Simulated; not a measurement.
MoPd: equation of state with PBEsol

The system is MoPd.

```
Pd Mo
1.0
     2.79390    0.00000    0.00000
    -1.39695    2.41958    0.00000
     0.00000    0.00000    4.56637
Pd Mo
1 1
Direct
  0.33333 0.66667 0.00000
  0.66667 0.33333 0.50000
```

The cell comes from a database or a generator and needn't be the stable form of this composition.

| Quantity | Value |
| --- | --- |
| Program | unnamed code |
| Task | equation of state |
| Functional | PBEsol |
| Potentials or basis | PseudoDojo standard |
| Cutoff | 1116 eV |
| Density cutoff | 4463 eV |
| k mesh | 11 × 11 × 6 |
| Occupations | fermi-dirac, width 0.05 eV |
| Spin | no spin polarisation |

| Item | Value |
| --- | --- |
| Equilibrium volume | 14.75 Å³/atom |
| Bulk modulus at fixed shape and positions | 254 GPa |
| Pressure derivative of the bulk modulus | 4.8 |

Energy against volume, from the lowest point:
```csv
volume (Å³/atom),energy (meV/atom)
14.508,3.02
14.817,0.00
15.126,6.97
15.434,22.79
15.743,46.45
16.052,77.05
16.361,113.77
```

All runs of the series together: 83 s on 2 threads of Intel(R) Xeon(R) Platinum 8488C (Sapphire Rapids), with other jobs on the host.

Caveat: the cell was scaled at fixed shape and fractional positions, which overstates the stiffness of a crystal with free parameters, most of all of layers and chains.
